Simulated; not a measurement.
# SbAs (Stibarsen): how the settings move a single-point run

Question: which choices in the input matter for SbAs (Stibarsen)?

Computed with an electronic-structure code (reference: DFT, PBEsol, plane waves, PAW, unless a step's input says otherwise).

1 further run of the same task is left out (it didn't finish). Runs told in other sessions of the task aren't counted.

**1. The structure to begin with**

The structure is trigonal, space group R-3m (No. 166). Conventional cell: a = 4.086 Å, b = 4.086 Å, c = 10.150 Å, α = 90.00°, β = 90.00°, γ = 120.00°. Sb (site symmetry -3m) is surrounded by 6 As at 2.90 Å. Around As (site symmetry -3m) lie 6 Sb at 2.90 Å.

As a file:

```
CELL_PARAMETERS angstrom
2.04309 1.17958 3.38331
-2.04309 1.17958 3.38331
0.00000 -2.35916 3.38331
ATOMIC_POSITIONS crystal
Sb 0.50000 0.50000 0.50000
As 0.00000 0.00000 0.00000
```

**2. The reference run**

Input file input.yaml:

```yaml
crystal:
  lattice:
    - [2.043091503, 1.1795794292, 3.3833101021]
    - [-2.043091503, 1.1795794292, 3.3833101021]
    - [0.0, -2.3591588584, 3.3833101021]
  atoms:
    - { symbol: Sb, position: [0.5, 0.5, 0.5] }
    - { symbol: As, position: [0.0, 0.0, 0.0] }
kpoints:
  mp_grid: { grid: [6, 6, 6] }
hamiltonian:
  xc: pbesol
scf:
  occupations: { method: fermi_dirac, width: 0.02 }
  n_extra_bands: 4
output:
  forces: true
  stress: true
  eigenvalues: true
  write_density: true
  write_potential: true
  elf: true
  volumetric_format: npy
```

Started as:

```
> dft run input.yaml --threads 4 --pin off --max-ram 3686MiB --backend cpu --events-out ev --progress --plain --runs-dir out
```

The main lines of its log:

```text
[...]
Basis set: ecut = 420 eV, 941 PW (Γ), exchange–correlation on 60×60×60 points (8 copies of the dense FFT grid, shifted against one another)
[...]
k-points: 32 of 216
[...]
SCF iter   1: F=—  HF=-11221.037016 eV  |F-HF|=—  |Δ(HF+E_count)|=         —  Δρ=1.92e-3  dr2=1.51e-3  ethr=1.77e-3  ⟨swp⟩=6.3  Hψ=3053  notcnv=0
preconditioner: auto → none  [insulator: Δε(μ)=0.192 eV  Ē_g=9.419 eV  σ=0.020 eV  W_gap=0.64  n_scr=14 (ndim 8)  ℏωp=16.8 eV  f_vac=0.001  D(μ)=1.30/eV (n_scr^D=14)  ε∞_Penn≈4.2]
SCF iter   2: F=—  HF=-11221.035214 eV  |F-HF|=—  |Δ(HF+E_count)|=   1.80e-3  Δρ=9.67e-4  dr2=2.89e-4  ethr=5.03e-6  ⟨swp⟩=2.0  Hψ=1472  notcnv=0
[...]
SCF iter   5: F=-11221.035228 eV  HF=-11221.035228 eV  |F-HF|=1.41e-8  |Δ(HF+E_count)|=   1.01e-6  Δρ=1.12e-5  dr2=3.43e-8  ethr=6.35e-9  ⟨swp⟩=3.0  Hψ=937  notcnv=0
SCF iter   6: F=-11221.035228 eV  HF=-11221.035228 eV  |F-HF|=2.06e-9  |Δ(HF+E_count)|=  8.37e-11  Δρ=2.22e-6  dr2=1.58e-9  ethr=1.14e-10  ⟨swp⟩=5.3  Hψ=3519  notcnv=0
[...]
SCF converged after 6 iterations
Free energy (F): -11221.035228 eV
[...]
E sigma→0 (E₀):  -11221.034412 eV
[...]
Fermi energy:    10.914077 eV
[...]
  P = ⅓ Tr σ = -1.6784 GPa (-16.784 kbar)
[...]
```

Run time: 1.3 s. Hardware: 4 threads of Arm Neoverse N1, shared host; peak memory 0.35 GiB.

**3. Changing settings: mp_grid.grid [5, 5, 5]**

input.yaml, as its differences from that of step 2:

```diff
@@ -9,3 +9,3 @@
 kpoints:
-  mp_grid: { grid: [6, 6, 6] }
+  mp_grid: { grid: [5, 5, 5] }
 hamiltonian:
@@ -19,5 +19 @@
   eigenvalues: true
-  write_density: true
-  write_potential: true
-  elf: true
-  volumetric_format: npy
```

Started as:

```
> dft run input.yaml --threads 4 --pin off --max-ram 3686MiB --backend cpu --events-out ev --progress --plain --runs-dir out
```

The log of the run:

```text
Warning: RAYON_NUM_THREADS=4 ignored (pool sized by the plan → 4); use --threads N
scf.n_extra_bands = 4 over 15 filled bands (N_el = 30.0): the run solves 19 bands
Engine: dft, aarch64-unknown-linux-gnu
Pseudopotentials: kind: paw
Pseudopotential: Sb, paw, valence charge 15, recommended cutoff 420 eV (normal), Sb.paw
Pseudopotential: As, paw, valence charge 15, recommended cutoff 420 eV (normal), As.paw
Functional definition: PBEsol
  exchange = pbesol_x
  correlation = pbesol_c
Crystal: 2 atoms, lattice volume = 48.922 Å³
Basis set: ecut = 420 eV, 941 PW (Γ), exchange–correlation on 60×60×60 points (8 copies of the dense FFT grid, shifted against one another)
Bands: 19, of which v1, the nominal top of the filled ones, is band 15 counted from 1 (14 counted from 0)
Symmetry: 12 space group operations
Space group: R-3m (ITA 166), of the structure as read, at distance tolerance 3.7e-5 Å
k-points: 19 of 125
Non-local potential: Sb, projectors of the file, l = 0: 2, l = 1: 2, l = 2: 2, l = 3: 2
Non-local potential: As, projectors of the file, l = 0: 2, l = 1: 2, l = 2: 3, l = 3: 1
PAW form: soft (Blöchl's): semilocal exchange-correlation on the pseudo side does not see the compensation charge
PAW frozen core: Sb, regenerated for the run's functional, and the local potential with it (the file was generated under x = pbe(κ = 0.804, μ = 0.2195149727645171), c = pbe(β = 0.06672455060314922))
PAW frozen core: As, regenerated for the run's functional, and the local potential with it (the file was generated under x = pbe(κ = 0.804, μ = 0.2195149727645171), c = pbe(β = 0.06672455060314922))
PAW one-centre angular grid: Sb, 590 points (default); XC on 64 Gauss nodes
PAW one-centre angular grid: As, 590 points (default); XC on 64 Gauss nodes
Initial density: superposition of atomic densities (neutral atoms: chi_scale 0, normalization atom), corrected by the library's trained network
Initial wavefunctions: pseudopotential atomic-orbital guess
Functional: x = pbesol(κ = 0.804, μ = 0.12345679012345678), c = pbesol(β = 0.046)
SCF iter   1: F=—  HF=-11221.070226 eV  |F-HF|=—  |Δ(HF+E_count)|=         —  Δρ=2.73e-3  dr2=4.02e-3  ethr=1.77e-3  ⟨swp⟩=6.3  Hψ=1791  notcnv=0
preconditioner: auto → none  [insulator: Δε(μ)=0.110 eV  Ē_g=9.434 eV  σ=0.020 eV  W_gap=0.88  n_scr=14 (ndim 8)  ℏωp=16.8 eV  f_vac=0.001  D(μ)=0.56/eV (n_scr^D=0)  ε∞_Penn≈4.2]
SCF iter   2: F=—  HF=-11221.068279 eV  |F-HF|=—  |Δ(HF+E_count)|=   1.95e-3  Δρ=1.37e-3  dr2=9.07e-4  ethr=1.34e-5  ⟨swp⟩=2.2  Hψ=719  notcnv=0
SCF iter   3: F=—  HF=-11221.068256 eV  |F-HF|=—  |Δ(HF+E_count)|=   2.35e-5  Δρ=2.95e-4  dr2=5.30e-5  ethr=3.02e-6  ⟨swp⟩=2.2  Hψ=519  notcnv=0
SCF iter   4: F=—  HF=-11221.068236 eV  |F-HF|=—  |Δ(HF+E_count)|=   1.97e-5  Δρ=7.27e-5  dr2=2.49e-6  ethr=1.77e-7  ⟨swp⟩=2.2  Hψ=581  notcnv=0
iter 5 did not close the SCF: its close was put off for the readings that it lacked (scf_convergence_deferred on its scf_iter line)
SCF iter   5: F=-11221.068236 eV  HF=-11221.068236 eV  |F-HF|=6.28e-9  |Δ(HF+E_count)|=   4.68e-7  Δρ=1.72e-5  dr2=8.90e-8  ethr=8.31e-9  ⟨swp⟩=2.3  Hψ=480  notcnv=0
SCF iter   6: F=-11221.068236 eV  HF=-11221.068237 eV  |F-HF|=3.92e-8  |Δ(HF+E_count)|=   6.39e-8  Δρ=9.88e-6  dr2=3.02e-8  ethr=2.97e-10  ⟨swp⟩=2.7  Hψ=1413  notcnv=0
SCF 1 converged in 6 iterations: F = -11221.068236 eV  dr2 = 3.02e-8
SCF converged after 6 iterations
Free energy (F): -11221.068236 eV
Harris-Foulkes:  -11221.068237 eV  (|F-HF|=3.92e-8)
Internal energy: -11221.067391 eV  (E = F + TS)
E sigma→0 (E₀):  -11221.067814 eV
Entropy (-TS):   -0.000845 eV (-0.422 meV/atom)
Fermi energy:    10.788978 eV
--- Per-component energies (eV) ---
  E_band       = -383.843879
  E_kinetic    = 309.627345
  E_local      = -3153.464343  (includes V_loc(G=0)·N_el)
  E_nonlocal   = -304.813673
  E_hartree    = 1600.914582
  E_xc         = -216.411688
  E_vxc        = -176.100754  (∫ρ·V_xc dr)
  E_paw        = -6291.424470  (= ΣΔE_a)
  E_vpaw       = -260.910775  (= ΣTr[D̂ρ^β])
  E_aug_tail   = 0.000007  (compensation charges beyond the density's cutoff)
  E_ewald      = -3166.793437
  E_core_change = 1.298286  (= ΣΔE_core)
  E_smearing   = -0.000845  (= −TS)
  E_closure    = -0.000000  (closes the sum)
  Σ components = -11221.068236   (vs F -11221.068236, Δ=0.00e0)
--- Forces (eV/Å), atoms counted from 1 ---
  atom   1  Sb     0.00000000     0.00000000     0.00000000
  atom   2  As    -0.00000000     0.00000000     0.00000000
  max |Σ_I F_I| component: 3.37e-29 eV/Å
--- Stress (GPa, compression-positive) ---
       -1.204748       0.000000       0.000000
        0.000000      -1.204748       0.000000
        0.000000      -0.000000      -2.013467
  P = ⅓ Tr σ = -1.4743 GPa (-14.743 kbar)
--- Band table (eV; the first three rows and the last of 19) ---
  k-point 0: bands = ["-24.9368", "-24.9368", "-24.9324", "-24.9299", "-24.9299", "-18.4957", "-18.4957", "-18.4945", "-18.4929", "-18.4929", "-2.9457", "5.8561", "8.8539", "9.0282", "9.0282", "14.4609", "14.4609", "14.5254", "15.9665"]
  k-point 1: bands = ["-24.9366", "-24.9365", "-24.9322", "-24.9298", "-24.9296", "-18.4973", "-18.4972", "-18.4926", "-18.4920", "-18.4904", "-2.4651", "4.0833", "8.9753", "9.1086", "9.8301", "12.8378", "12.8420", "13.1509", "16.2094"]
  k-point 2: bands = ["-24.9362", "-24.9361", "-24.9317", "-24.9296", "-24.9291", "-18.5002", "-18.5000", "-18.4915", "-18.4883", "-18.4863", "-1.1003", "1.4279", "9.4557", "9.5433", "10.3908", "10.9055", "10.9489", "11.6688", "18.4288"]
  k-point 18: bands = ["-24.9362", "-24.9359", "-24.9319", "-24.9294", "-24.9292", "-18.5009", "-18.4979", "-18.4913", "-18.4881", "-18.4865", "-0.3329", "0.9697", "6.5883", "8.5743", "9.1080", "12.2560", "12.9032", "15.2351", "17.8500"]
```

Wall time 0.86 s (4 threads of Arm Neoverse N1, shared host); peak memory 0.33 GiB.

Changing the k-point mesh moves the energy by -16.5 meV/atom, and the mesh shows a spacing of 0.12 eV at the Fermi level, which on a coarse mesh need not be a gap. The energy is not variational in the mesh, so the sign tells nothing. A gap read on a mesh depends on which points the mesh holds, and a coarse mesh shifts the density too.

**4. Variant: dispersion d3bj**

input.yaml, as its differences from that of step 2:

```diff
@@ -12,2 +12,3 @@
   xc: pbesol
+  dispersion: d3bj
 scf:
@@ -19,5 +20 @@
   eigenvalues: true
-  write_density: true
-  write_potential: true
-  elf: true
-  volumetric_format: npy
```

Started as:

```
> dft run input.yaml --threads 4 --pin off --max-ram 3686MiB --backend cpu --events-out ev --progress --plain --runs-dir out
```

The log of the run:

```text
Warning: RAYON_NUM_THREADS=4 ignored (pool sized by the plan → 4); use --threads N
scf.n_extra_bands = 4 over 15 filled bands (N_el = 30.0): the run solves 19 bands
[... 7 set-up lines as earlier in the session ...]
Crystal: 2 atoms, lattice volume = 48.922 Å³
Basis set: ecut = 420 eV, 941 PW (Γ), exchange–correlation on 60×60×60 points (8 copies of the dense FFT grid, shifted against one another)
Bands: 19, of which v1, the nominal top of the filled ones, is band 15 counted from 1 (14 counted from 0)
[... 2 set-up lines as earlier in the session ...]
k-points: 32 of 216
[... 10 set-up lines as earlier in the session ...]
SCF iter   1: F=—  HF=-11221.902202 eV  |F-HF|=—  |Δ(HF+E_count)|=         —  Δρ=1.92e-3  dr2=1.51e-3  ethr=1.77e-3  ⟨swp⟩=6.3  Hψ=3053  notcnv=0
preconditioner: auto → none  [insulator: Δε(μ)=0.192 eV  Ē_g=9.419 eV  σ=0.020 eV  W_gap=0.64  n_scr=14 (ndim 8)  ℏωp=16.8 eV  f_vac=0.001  D(μ)=1.30/eV (n_scr^D=14)  ε∞_Penn≈4.2]
SCF iter   2: F=—  HF=-11221.900400 eV  |F-HF|=—  |Δ(HF+E_count)|=   1.80e-3  Δρ=9.67e-4  dr2=2.89e-4  ethr=5.03e-6  ⟨swp⟩=2.0  Hψ=1472  notcnv=0
SCF iter   3: F=—  HF=-11221.900422 eV  |F-HF|=—  |Δ(HF+E_count)|=   2.23e-5  Δρ=2.14e-4  dr2=2.19e-5  ethr=9.65e-7  ⟨swp⟩=2.0  Hψ=932  notcnv=0
SCF iter   4: F=—  HF=-11221.900412 eV  |F-HF|=—  |Δ(HF+E_count)|=   1.02e-5  Δρ=7.41e-5  dr2=1.90e-6  ethr=7.29e-8  ⟨swp⟩=2.0  Hψ=915  notcnv=0
iter 5 did not close the SCF: its close was put off for the readings that it lacked (scf_convergence_deferred on its scf_iter line)
SCF iter   5: F=-11221.900413 eV  HF=-11221.900413 eV  |F-HF|=1.41e-8  |Δ(HF+E_count)|=   1.01e-6  Δρ=1.12e-5  dr2=3.43e-8  ethr=6.35e-9  ⟨swp⟩=3.0  Hψ=937  notcnv=0
SCF iter   6: F=-11221.900413 eV  HF=-11221.900413 eV  |F-HF|=2.05e-9  |Δ(HF+E_count)|=  8.37e-11  Δρ=2.22e-6  dr2=1.57e-9  ethr=1.14e-10  ⟨swp⟩=2.2  Hψ=2155  notcnv=0
SCF 1 converged in 6 iterations: F = -11221.900413 eV  dr2 = 1.57e-9
SCF converged after 6 iterations
Free energy (F): -11221.900413 eV
Harris-Foulkes:  -11221.900413 eV  (|F-HF|=2.05e-9)
Internal energy: -11221.898782 eV  (E = F + TS)
E sigma→0 (E₀):  -11221.899598 eV
Entropy (-TS):   -0.001630 eV (-0.815 meV/atom)
Fermi energy:    10.914077 eV
--- Per-component energies (eV) ---
  E_band       = -383.507442
  E_kinetic    = 309.713215
  E_local      = -3153.891106  (includes V_loc(G=0)·N_el)
  E_nonlocal   = -304.707676
  E_hartree    = 1601.327754
  E_xc         = -216.347157
  E_vxc        = -176.034370  (∫ρ·V_xc dr)
  E_paw        = -6291.633482  (= ΣΔE_a)
  E_vpaw       = -261.240641  (= ΣTr[D̂ρ^β])
  E_aug_tail   = 0.000007  (compensation charges beyond the density's cutoff)
  E_ewald      = -3166.793437
  E_disp       = -0.865185  (pairwise vdW)
  E_core_change = 1.298286  (= ΣΔE_core)
  E_smearing   = -0.001630  (= −TS)
  E_closure    = -0.000000  (closes the sum)
  Σ components = -11221.900413   (vs F -11221.900413, Δ=0.00e0)
--- Forces (eV/Å), atoms counted from 1 ---
  atom   1  Sb     0.00000000     0.00000000     0.00000000
  atom   2  As     0.00000000     0.00000000     0.00000000
  max |Σ_I F_I| component: 6.73e-29 eV/Å
--- Stress (GPa, compression-positive) ---
       -4.405693       0.000000       0.000000
        0.000000      -4.405693       0.000000
        0.000000       0.000000      -4.838324
  P = ⅓ Tr σ = -4.5499 GPa (-45.499 kbar)
--- Band table (eV; the first three rows and the last of 32) ---
  k-point 0: bands = ["-24.9173", "-24.9173", "-24.9140", "-24.9099", "-24.9099", "-18.4935", "-18.4930", "-18.4930", "-18.4913", "-18.4913", "-2.9360", "5.8674", "8.8637", "9.0389", "9.0389", "14.4668", "14.4668", "14.5308", "15.9698"]
  k-point 1: bands = ["-24.9172", "-24.9171", "-24.9138", "-24.9098", "-24.9097", "-18.4943", "-18.4942", "-18.4917", "-18.4910", "-18.4895", "-2.6011", "4.5290", "8.9489", "9.0894", "9.6867", "13.2088", "13.2215", "13.4593", "16.0834"]
  k-point 2: bands = ["-24.9169", "-24.9167", "-24.9134", "-24.9096", "-24.9091", "-18.4969", "-18.4967", "-18.4904", "-18.4881", "-18.4857", "-1.6244", "2.2810", "9.2514", "9.3568", "10.2590", "11.4666", "11.4958", "12.0768", "17.4664"]
  k-point 31: bands = ["-24.9163", "-24.9163", "-24.9135", "-24.9094", "-24.9094", "-18.4972", "-18.4972", "-18.4916", "-18.4855", "-18.4855", "-0.5073", "0.5611", "9.8517", "9.8517", "10.5755", "10.5755", "10.6430", "11.5316", "19.7488"]
```

Run time: 1.1 s. Hardware: 4 threads of Arm Neoverse N1, shared host; peak memory 0.35 GiB.

The energy moves by -432.6 meV/atom, nearly all of it the dispersion term itself (-432.6 meV/atom); that offset belongs to the model and is no gain or loss of stability; the pressure goes from -1.7 to -4.5 GPa.

**5. Variant: preconditioner resta**

input.yaml, as its differences from that of step 2:

```diff
@@ -15,2 +15,3 @@
   n_extra_bands: 4
+  mixing: { preconditioner: resta }
 output:
@@ -19,5 +20 @@
   eigenvalues: true
-  write_density: true
-  write_potential: true
-  elf: true
-  volumetric_format: npy
```

Started as:

```
> dft run input.yaml --threads 4 --pin off --max-ram 3686MiB --backend cpu --events-out ev --progress --plain --runs-dir out
```

The log of the run:

```text
Warning: RAYON_NUM_THREADS=4 ignored (pool sized by the plan → 4); use --threads N
scf.n_extra_bands = 4 over 15 filled bands (N_el = 30.0): the run solves 19 bands
[... 7 set-up lines as earlier in the session ...]
Crystal: 2 atoms, lattice volume = 48.922 Å³
Basis set: ecut = 420 eV, 941 PW (Γ), exchange–correlation on 60×60×60 points (8 copies of the dense FFT grid, shifted against one another)
Bands: 19, of which v1, the nominal top of the filled ones, is band 15 counted from 1 (14 counted from 0)
[... 2 set-up lines as earlier in the session ...]
k-points: 32 of 216
[... 10 set-up lines as earlier in the session ...]
SCF iter   1: F=—  HF=-11221.037016 eV  |F-HF|=—  |Δ(HF+E_count)|=         —  Δρ=1.92e-3  dr2=1.51e-3  ethr=1.77e-3  ⟨swp⟩=6.3  Hψ=3053  notcnv=0
preconditioner: resta → Resta (q_TF=auto, 2.515 Å⁻¹)  ε∞=4.2, the Penn estimate 4.176808860254611  [insulator: Δε(μ)=0.192 eV  Ē_g=9.419 eV  σ=0.020 eV  W_gap=0.64  ℏωp=16.8 eV]
SCF iter   2: F=—  HF=-11221.035291 eV  |F-HF|=—  |Δ(HF+E_count)|=   1.73e-3  Δρ=1.25e-3  dr2=6.03e-4  ethr=5.03e-6  ⟨swp⟩=2.0  Hψ=1450  notcnv=0
SCF iter   3: F=—  HF=-11221.035246 eV  |F-HF|=—  |Δ(HF+E_count)|=   4.47e-5  Δρ=3.52e-4  dr2=8.37e-5  ethr=2.01e-6  ⟨swp⟩=2.0  Hψ=943  notcnv=0
SCF iter   4: F=—  HF=-11221.035225 eV  |F-HF|=—  |Δ(HF+E_count)|=   2.06e-5  Δρ=1.69e-4  dr2=1.53e-5  ethr=2.79e-7  ⟨swp⟩=2.1  Hψ=1079  notcnv=0
SCF iter   5: F=—  HF=-11221.035228 eV  |F-HF|=—  |Δ(HF+E_count)|=   3.01e-6  Δρ=6.39e-5  dr2=1.55e-6  ethr=5.11e-8  ⟨swp⟩=2.0  Hψ=926  notcnv=0
SCF iter   6: F=-11221.035228 eV  HF=-11221.035228 eV  |F-HF|=5.18e-8  |Δ(HF+E_count)|=   8.41e-7  Δρ=1.83e-5  dr2=8.04e-8  ethr=3.33e-10  ⟨swp⟩=3.5  Hψ=2568  notcnv=0
SCF 1 converged in 6 iterations: F = -11221.035228 eV  dr2 = 8.04e-8
SCF converged after 6 iterations
Free energy (F): -11221.035228 eV
Harris-Foulkes:  -11221.035228 eV  (|F-HF|=5.18e-8)
Internal energy: -11221.033597 eV  (E = F + TS)
E sigma→0 (E₀):  -11221.034412 eV
Entropy (-TS):   -0.001630 eV (-0.815 meV/atom)
Fermi energy:    10.914064 eV
--- Per-component energies (eV) ---
  E_band       = -383.514312
  E_kinetic    = 309.712037
  E_local      = -3153.896412  (includes V_loc(G=0)·N_el)
  E_nonlocal   = -304.706412
  E_hartree    = 1601.332558
  E_xc         = -216.346847
  E_vxc        = -176.033953  (∫ρ·V_xc dr)
  E_paw        = -6291.633376  (= ΣΔE_a)
  E_vpaw       = -261.241787  (= ΣTr[D̂ρ^β])
  E_aug_tail   = 0.000007  (compensation charges beyond the density's cutoff)
  E_ewald      = -3166.793437
  E_core_change = 1.298286  (= ΣΔE_core)
  E_smearing   = -0.001630  (= −TS)
  E_closure    = 0.000000  (closes the sum)
  Σ components = -11221.035228   (vs F -11221.035228, Δ=0.00e0)
--- Forces (eV/Å), atoms counted from 1 ---
  atom   1  Sb     0.00000000     0.00000000     0.00000000
  atom   2  As     0.00000000     0.00000000     0.00000000
  max |Σ_I F_I| component: 0.00e0 eV/Å
--- Stress (GPa, compression-positive) ---
       -1.534535       0.000000       0.000000
        0.000000      -1.534535      -0.000000
        0.000000       0.000000      -1.966574
  P = ⅓ Tr σ = -1.6785 GPa (-16.785 kbar)
--- Band table (eV; the first three rows and the last of 32) ---
  k-point 0: bands = ["-24.9176", "-24.9176", "-24.9142", "-24.9102", "-24.9102", "-18.4939", "-18.4934", "-18.4934", "-18.4917", "-18.4917", "-2.9360", "5.8674", "8.8637", "9.0389", "9.0389", "14.4668", "14.4668", "14.5308", "15.9698"]
  k-point 1: bands = ["-24.9174", "-24.9174", "-24.9140", "-24.9101", "-24.9099", "-18.4947", "-18.4947", "-18.4921", "-18.4914", "-18.4899", "-2.6011", "4.5289", "8.9489", "9.0894", "9.6867", "13.2088", "13.2214", "13.4593", "16.0834"]
  k-point 2: bands = ["-24.9171", "-24.9170", "-24.9136", "-24.9099", "-24.9094", "-18.4973", "-18.4971", "-18.4908", "-18.4885", "-18.4861", "-1.6244", "2.2810", "9.2514", "9.3568", "10.2590", "11.4666", "11.4958", "12.0768", "17.4664"]
  k-point 31: bands = ["-24.9166", "-24.9166", "-24.9138", "-24.9097", "-24.9097", "-18.4976", "-18.4976", "-18.4921", "-18.4860", "-18.4860", "-0.5073", "0.5610", "9.8517", "9.8517", "10.5755", "10.5755", "10.6430", "11.5316", "19.7489"]
```

Wall time 1.1 s (4 threads of Arm Neoverse N1, shared host); peak memory 0.34 GiB.

Energy and cycle count are those of the reference, so the change (mixing) left the result and the number of cycles as they were.

(Part 1 of 2 ends here.)
